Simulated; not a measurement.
Program: an electronic-structure code.

Input file:

```yaml
accuracy: low
crystal:
  lattice:
    - [-4.989, -4.989, 0.0]
    - [4.989, -4.989, 0.0]
    - [0.0, 0.0, 6.991]
  atoms:
    - { symbol: Si, position: [0.22525717, 0.50264151, 0.01573015] }
    - { symbol: Si, position: [-0.00272801, 0.20920749, 0.21051947] }
    - { symbol: Si, position: [0.82853162, 0.484238, 0.5056779] }
    - { symbol: Si, position: [0.01508367, 0.80106227, 0.79176436] }
    - { symbol: O, position: [0.35937194, 0.53187569, 0.20477192] }
    - { symbol: O, position: [0.98046981, 0.38251996, 0.35783176] }
    - { symbol: O, position: [0.69840798, 0.35257002, 0.64121887] }
    - { symbol: O, position: [0.14922172, 0.7013388, 0.97363114] }
    - { symbol: O, position: [0.96471218, 0.6570563, 0.60453576] }
    - { symbol: O, position: [0.68296746, 0.61614113, 0.37421761] }
    - { symbol: O, position: [0.12208956, 0.28762464, 0.02481377] }
    - { symbol: O, position: [0.38888633, 0.45474819, 0.82764517] }
    - { symbol: Si, position: [0.66370141, -0.01221929, 0.01309513] }
    - { symbol: Si, position: [0.47208463, 0.70899285, 0.30360761] }
    - { symbol: Si, position: [0.25748928, 0.00105449, 0.49379214] }
    - { symbol: Si, position: [0.49162227, 0.28566796, 0.74355361] }
    - { symbol: O, position: [0.81924025, 0.0885184, 0.15615507] }
    - { symbol: O, position: [0.34691097, 0.79997143, 0.45211214] }
    - { symbol: O, position: [0.12612747, 0.98629302, 0.71009993] }
    - { symbol: O, position: [0.50559552, 0.10762043, 0.88037268] }
    - { symbol: O, position: [0.39995868, 0.18029702, 0.55834635] }
    - { symbol: O, position: [0.11980419, 0.01632385, 0.31759896] }
    - { symbol: O, position: [0.51278807, 0.84922833, 0.11324067] }
    - { symbol: O, position: [0.814276, 0.89257315, 0.86505873] }
    - { symbol: P, position: [0.75615774, 0.49180532, 0.9890509], spin: 1.0 }
magnetization:
  spin_polarized: true
basis:
  ecutwfc: 420.0
kpoints:
  mp_grid: { grid: [1, 1, 1] }
hamiltonian:
  xc: pbe
  dispersion: d3bj
  pseudopotentials: { kind: paw, paw: { folder: soft_1 } }
scf:
  occupations: { method: fermi_dirac, width: 0.05 }
  lower_state_search: "off"
  max_iter: 53
md:
  timestep: 1
  n_steps: 25
  ensemble: nve
  temperature: 2100.0
  initial_velocities: maxwell_boltzmann
  seed: 479919
  temperature_schedule: [{ n_steps: 10, end_temperature: 100.0 }]
```

Command:

```bash
$ dft run input.yaml --threads 1 --pin off --max-ram 3072MiB --backend cpu --events-out ev --progress --plain --runs-dir out
```

**Question.** What happens when this is run?

**Answer.** The program refused the input.

```
Error: invalid value for `md.temperature_schedule`: only applies to ensemble: nvt_langevin, nvt_nose_hoover or npt_langevin, whose set-point it moves — drop it or switch ensemble
```

Time and hardware: the PBE-D3(BJ) dynamics run behind this (25 atoms in its input) lasted 0.05 s of wall time on one thread of Arm Neoverse V2, with a peak memory of 0.058 GiB. The host was shared with other jobs. The program was a development build.
